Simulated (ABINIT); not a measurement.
# CoIr (P-6m2) in ABINIT: reference runs

Aim: a first look at CoIr with PBE, on the cell as given.

Program: ABINIT 10.8.3 (patched build). These are calculated values, not measurements. Logs are shortened: lines on timing, memory, paths and dates and some standing lists are left out, and cuts for length are marked. The log counts tension as positive stress, the text compression.

## Step 1: The crystal as given

Symmetry: P-6m2, No. 187, hexagonal system. Conventional cell: a = 2.675 Å, b = 2.675 Å, c = 4.103 Å, α = 90.00°, β = 90.00°, γ = 120.00°. Ir (site symmetry -6m2) has 6 Co at 2.57 Å and 6 Ir at 2.67 Å as nearest neighbours. Around Co (site symmetry -6m2) lie 6 Ir at 2.57 Å and 6 Co at 2.67 Å.

The cell comes from a database or a generator and needn't be the stable form of this composition.

## Step 2: Single point, PBE, collinear spin, ferromagnetic start

The input, run.abi:

```
pp_dirpath "./"
pseudos "Ir.GGA_PBE-JTH.xml, Co.GGA_PBE-JTH.xml"

acell 3*1.0
rprim
     5.0543367775     0.0000000000     0.0000000000
    -2.5271683889     4.3771840487     0.0000000000
     0.0000000000     0.0000000000     7.7526411105
ntypat 2
znucl 77 27
natom 2
typat 1 2
xred
     0.6666666667     0.3333333333     0.5000000000
     0.0000000000     0.0000000000     0.0000000000

ecut 26.0
pawecutdg 48.0
pawxcdev 0

kptopt 1
ngkpt 11 11 7
nshiftk 1
shiftk 0.0 0.0 0.0

ixc 11

nband 21
occopt 3
tsmear 0.05 eV

nsppol 2
spinat
     0.0000000000     0.0000000000     0.6000000000
     0.0000000000     0.0000000000     2.0000000000

nstep 100
tolvrs 1.0e-9

iomode 3
prtwf 0
prtden 0
prteig 0
prtebands 0
enunit 1
```

Potentials or basis: JTH PAW PBE v2.0.

On the command line:

```bash
$ abinit run.abi > log 2>&1
```

run.abo:

```text
.Version 10.8.3 of ABINIT
 Symmetries : space group P-6 m 2 (#187); Bravais hP (primitive hexag.)
================================================================================
 Values of the parameters that define the memory need of the present run
     intxc =       0    ionmov =       0      iscf =      17    lmnmax =      18
     lnmax =       6     mgfft =      36  mpssoang =       3    mqgrid =    3001
     natom =       2  nloc_mem =       2    nspden =       2   nspinor =       1
    nsppol =       2      nsym =      12    n1xccc =       1    ntypat =       2
    occopt =       3   xclevel =       2
       mpw =        1095          nfft =       20736          nkpt =          64
 PAW method is used; the additional fine FFT grid is defined by:
   mgfftf=        50    nfftf =     51200
================================================================================
================================================================================

--------------------------------------------------------------------------------
------------- Echo of variables that govern the present computation ------------
--------------------------------------------------------------------------------
 -outvars: echo values of preprocessed input variables --------
            acell      1.0000000000E+00  1.0000000000E+00  1.0000000000E+00 Bohr
              amu      1.92220000E+02  5.89332000E+01
             ecut      2.60000000E+01 Hartree
           enunit           1
                       outvar_i_n : Printing only first  50 k-points.
              ixc          11
                       outvar_i_n : Printing only first  50 k-points.
         kptrlatt       11    0    0      0   11    0      0    0    7
          kptrlen      5.42684878E+01
            natom           2
            nband          21
            ngfft          24      24      36
          ngfftdg          32      32      50
             nkpt          64
           nspden           2
           nsppol           2
            nstep         100
             nsym          12
           ntypat           2
                       prtocc : prtvol=0, do not print more k-points.
                       1.000000  1.000000  1.000000  1.000000  1.000000  1.000000
                       1.000000  1.000000  1.000000  1.000000  1.000000  1.000000
                       1.000000  1.000000  1.000000  1.000000  0.000000  0.000000
                       0.000000  0.000000  0.000000
                       1.000000  1.000000  1.000000  1.000000  1.000000  1.000000
                       1.000000  1.000000  1.000000  1.000000  1.000000  1.000000
                       1.000000  1.000000  1.000000  1.000000  0.000000  0.000000
                       0.000000  0.000000  0.000000
                       1.000000  1.000000  1.000000  1.000000  1.000000  1.000000
                       1.000000  1.000000  1.000000  1.000000  1.000000  1.000000
                       1.000000  1.000000  1.000000  1.000000  0.000000  0.000000
                       0.000000  0.000000  0.000000
                       1.000000  1.000000  1.000000  1.000000  1.000000  1.000000
                       1.000000  1.000000  1.000000  1.000000  1.000000  1.000000
                       1.000000  1.000000  1.000000  1.000000  0.000000  0.000000
                       0.000000  0.000000  0.000000
                       1.000000  1.000000  1.000000  1.000000  1.000000  1.000000
[... 168 lines left out ...]
                       1.000000  1.000000  1.000000  1.000000  1.000000  1.000000
                       1.000000  1.000000  1.000000  1.000000  0.000000  0.000000
                       0.000000  0.000000  0.000000
                       1.000000  1.000000  1.000000  1.000000  1.000000  1.000000
                       1.000000  1.000000  1.000000  1.000000  1.000000  1.000000
                       1.000000  1.000000  1.000000  1.000000  0.000000  0.000000
                       0.000000  0.000000  0.000000
                       1.000000  1.000000  1.000000  1.000000  1.000000  1.000000
                       1.000000  1.000000  1.000000  1.000000  1.000000  1.000000
                       1.000000  1.000000  1.000000  1.000000  0.000000  0.000000
                       0.000000  0.000000  0.000000
                       1.000000  1.000000  1.000000  1.000000  1.000000  1.000000
                       1.000000  1.000000  1.000000  1.000000  1.000000  1.000000
                       1.000000  1.000000  1.000000  1.000000  0.000000  0.000000
                       0.000000  0.000000  0.000000
                       prtocc : prtvol=0, do not print more k-points.
           occopt           3
        pawecutdg      4.80000000E+01 Hartree
         pawxcdev           0
           prtden           0
        prtebands           0
           prteig           0
            prtwf           0
            rprim      5.0543367775E+00  0.0000000000E+00  0.0000000000E+00
                      -2.5271683889E+00  4.3771840487E+00  0.0000000000E+00
                       0.0000000000E+00  0.0000000000E+00  7.7526411105E+00
          spgroup         187
           spinat      0.0000000000E+00  0.0000000000E+00  6.0000000000E-01
                       0.0000000000E+00  0.0000000000E+00  2.0000000000E+00
           tolvrs      1.00000000E-09
           tsmear      1.83746611E-03 Hartree
            typat      1  2
[... 129 lines left out ...]
- [  3.3333E-11,  -3.3333E-11,   0.0000E+00, Co]
cartesian_forces: # hartree/bohr
- [  3.99554681E-29,  -2.30683002E-29,  -0.00000000E+00, ]
- [ -3.99554681E-29,   2.30683002E-29,  -0.00000000E+00, ]
force_length_stats: {min:   4.61366005E-29, max:   4.61366005E-29, mean:   4.61366005E-29, }
...

 Integrated electronic and magnetization densities in atomic spheres:
 ------------------------------------------------------------------------------------------------------------
 Radius=ratsph(iatom), smearing ratsm=  0.0000. Diff(up-dn)=approximate z local magnetic moment.
    Atom    Radius    up_density   dn_density  Total(up+dn)  Diff(up-dn)
    1 Ir   2.51066     6.968843     6.695798     13.664641     0.273045
    2 Co   2.10903     8.566361     6.941036     15.507398     1.625325
 ------------------------------------------------------------------------------------------------------------
  Sum:                15.535204    13.636834     29.172038     1.898370
 Total magnetization (from the atomic spheres):                1.898370
 Total magnetization (exact up - dn):                          1.835711

================================================================================

 ----iterations are completed or convergence reached----

 Mean square residual over all n,k,spin=   14.207E-09; max=  22.226E-06
 reduced coordinates (array xred) for    2 atoms
       0.666666666700      0.333333333300      0.500000000000
       0.000000000033     -0.000000000033      0.000000000000
 rms dE/dt=  2.3319E-28; max dE/dt=  4.0390E-28; dE/dt below (all hartree)
    1      -0.000000000000      0.000000000000      0.000000000000
    2       0.000000000000      0.000000000000      0.000000000000

 cartesian coordinates (angstrom) at end:
    1      1.33731991864097     0.77210201489904     2.05126049860156
    2      0.00000000013373    -0.00000000007721     0.00000000000000

 cartesian forces (hartree/bohr) at end:
    1      0.00000000000000    -0.00000000000000    -0.00000000000000
    2     -0.00000000000000     0.00000000000000    -0.00000000000000
 frms,max,avg= 2.6636979E-29 3.9955468E-29   0.000E+00  0.000E+00  0.000E+00 h/b

 cartesian forces (eV/Angstrom) at end:
    1      0.00000000000000    -0.00000000000000    -0.00000000000000
    2     -0.00000000000000     0.00000000000000    -0.00000000000000
 frms,max,avg= 1.3697285E-27 2.0545928E-27   0.000E+00  0.000E+00  0.000E+00 e/A
 length scales=  1.000000000000  1.000000000000  1.000000000000 bohr
              =  0.529177210544  0.529177210544  0.529177210544 angstroms
 Fermi (or HOMO) energy (eV) =  14.44384   Average Vxc (eV)= -12.94727
 Eigenvalues (   eV  ) for nkpt=  64  k points, SPIN UP:
 kpt#   1, nband= 21, wtk=  0.00118, kpt=  0.0000  0.0000  0.0000 (reduced coord)
 -81.69327  -45.03484  -44.85662  -44.85662  -35.12126  -34.88903  -34.88903    4.19853
   7.70604   10.97535   10.97535   11.74638   12.02062   12.02062   12.11631   12.11631
  14.45788   14.45788   14.58828   19.84352   22.22000
 prteigrs : prtvol=0 or 1, do not print more k-points.

 Eigenvalues (   eV  ) for nkpt=  64  k points, SPIN DOWN:
 kpt#   1, nband= 21, wtk=  0.00118, kpt=  0.0000  0.0000  0.0000 (reduced coord)
 -79.73901  -43.18128  -42.92847  -42.92847  -34.87278  -34.70473  -34.70473    4.23903
   7.94034   11.17820   11.17820   13.10160   13.14685   13.14685   13.60576   13.60576
  14.59608   15.24679   15.24679   19.68297   22.71635
 prteigrs : prtvol=0 or 1, do not print more k-points.

--- !EnergyTerms
iteration_state     : {dtset: 1, }
comment             : Components of total free energy in Hartree
kinetic             :  2.13650225613720E+01
hartree             :  4.57027395484345E+01
xc                  : -6.76744369795999E+00
Ewald energy        : -1.67851005006854E+02
psp_core            :  9.36166949341490E+00
local_psp           : -1.58283332941883E+02
PAW spherical_terms :  3.30193703068593E+01
internal            : -2.23452979736617E+02
'-kT*entropy'       : -9.05179082042638E-04
total_energy        : -2.23453884915699E+02
total_energy_eV     : -6.08048997060606E+03
...

--- !EnergyTermsDC
iteration_state     : {dtset: 1, }
comment             : '"Double-counting" decomposition of free energy'
band_energy         : -1.59783470179511E+01
Ewald energy        : -1.67851005006854E+02
psp_core            :  9.36166949341490E+00
xc_dc               : -4.39363788499509E+01
PAW spherical_terms : -5.04891640698094E+00
internal            : -2.23452977788322E+02
'-kT*entropy'       : -9.05179082042638E-04
total_energy_dc     : -2.23453882967404E+02
total_energy_dc_eV  : -6.08048991759027E+03
...

--- !EnergyTermsWithPAWCore
iteration_state     : {dtset: 1, }
comment             : 'Components of total free energy, including PAW core contributions'
Total energy        : -1.92213369240606E+04
Total energy DC     : -1.92213369221123E+04
Total energy (eV)   : -5.23039223204748E+05
Total energy DC (eV): -5.23039223151732E+05
...

 Cartesian components of stress tensor (hartree/bohr^3)
  sigma(1 1)= -1.15534957E-04  sigma(3 2)=  0.00000000E+00
  sigma(2 2)= -1.15534959E-04  sigma(3 1)=  0.00000000E+00
  sigma(3 3)= -3.59447676E-04  sigma(2 1)=  1.86646990E-12

-Cartesian components of stress tensor (GPa)         [Pressure=  5.7912E+00 GPa]
- sigma(1 1)= -3.39915578E+00  sigma(3 2)=  0.00000000E+00
- sigma(2 2)= -3.39915586E+00  sigma(3 1)=  0.00000000E+00
- sigma(3 3)= -1.05753157E+01  sigma(2 1)=  5.49134403E-08

== END DATASET(S) ==============================================================
================================================================================

 -outvars: echo values of variables after computation  --------
            acell      1.0000000000E+00  1.0000000000E+00  1.0000000000E+00 Bohr
           etotal     -2.2345388297E+02
            fcart      3.9955468072E-29 -2.3068300245E-29 -0.0000000000E+00
                      -3.9955468072E-29  2.3068300245E-29 -0.0000000000E+00
            rprim      5.0543367775E+00  0.0000000000E+00  0.0000000000E+00
                      -2.5271683889E+00  4.3771840487E+00  0.0000000000E+00
                       0.0000000000E+00  0.0000000000E+00  7.7526411105E+00
           strten     -1.1553495677E-04 -1.1553495934E-04 -3.5944767608E-04
                       0.0000000000E+00  0.0000000000E+00  1.8664698993E-12
           xangst      1.3373199186E+00  7.7210201490E-01  2.0512604986E+00
                       1.3373200292E-10 -7.7210207886E-11  0.0000000000E+00
             xred      6.6666666670E-01  3.3333333330E-01  5.0000000000E-01
                       3.3333336091E-11 -3.3333336091E-11  0.0000000000E+00
 Calculation completed.
```

Run time: 3.1 min. Hardware: 1 thread of Arm Neoverse V1, shared host; peak memory 0.19 GiB.

What came out:

```yaml
Free_energy: -6080.4899 eV
Pressure: 5.8 GPa
Band_gap_on_the_k_mesh: none (metal or under the smearing width)
Net_moment: 1.84 μB per cell
Site_moments: Ir +0.27; Co +1.63 μB
Valence_electrons_inside_the_program's_atomic_spheres: Ir 13.66; Co 15.51
```

Caveat: small starting moments can end in a higher magnetic state in this program.
